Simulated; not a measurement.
# InGaN2: the cost of one run

Method: DFT PBEsol, scalar-relativistic, plane waves, PAW.

3 further runs of the same task are left out: 2 that didn't finish, 1 set aside as unsound or not needed.

### 1 Starting point

The structure is trigonal, space group R3m (No. 160). Conventional cell: a = 3.999 Å, b = 3.999 Å, c = 19.686 Å, α = 90.00°, β = 90.00°, γ = 120.00°. In (site symmetry 3m) has 4 P at 2.49 to 2.54 Å as nearest neighbours. Ga (site symmetry 3m) has 4 P at 2.35 to 2.42 Å as nearest neighbours. Around P (site symmetry 3m) lie 1 Ga at 2.35 Å and 3 In at 2.49 Å. P (site symmetry 3m) is surrounded by 3 Ga at 2.42 Å and 1 In at 2.54 Å.

Coordinates:

```
CELL_PARAMETERS angstrom
1.99950 1.15441 6.56187
-1.99950 1.15441 6.56187
0.00000 -2.30882 6.56187
ATOMIC_POSITIONS crystal
In 0.50071 0.50071 0.50071
Ga 0.00006 0.00006 0.00006
P 0.11936 0.11936 0.11936
P 0.62986 0.62986 0.62986
```

It goes back to an entry of the Materials Project, which need not be the stable form.

This cell was relaxed beforehand with the same method: volume 22.72 Å³/atom, gap on the mesh 0.66 eV.

### 2 P → N: the starting cell

InGaN2 starts from the relaxed positions of InGaP2, with all lengths scaled by 0.899, a guess from tabulated radii.

### 3 Probe: one point at the start (InGaN2)

input.yaml reads:

```yaml
crystal:
  lattice:
    - [1.7976268199, 1.0378603284, 5.8993705653]
    - [-1.7976268199, 1.0378603284, 5.8993705653]
    - [0.0, -2.0757206568, 5.8993705653]
  atoms:
    - { symbol: In, position: [0.5007126256, 0.5007126256, 0.5007126256] }
    - { symbol: Ga, position: [6.39493e-05, 6.39493e-05, 6.39493e-05] }
    - { symbol: "N", position: [0.1193631402, 0.1193631402, 0.1193631402] }
    - { symbol: "N", position: [0.629859285, 0.629859285, 0.629859285] }
basis:
  ecutwfc: 420
kpoints:
  mp_grid: { grid: [6, 6, 6] }
hamiltonian:
  xc: pbesol
scf:
  occupations: { method: gaussian, width: 0.1 }
output:
  forces: true
  stress: true
  eigenvalues: true
```

Run with:

```sh
$ dft run input.yaml --threads 1 --pin off --max-ram 2560MiB --backend cpu --events-out ev --progress --plain --runs-dir out
```

Q: Estimate wall time and peak memory on 1 thread of Arm Neoverse V2, shared host.

About 3.7 s, with a peak of 0.36 GiB.
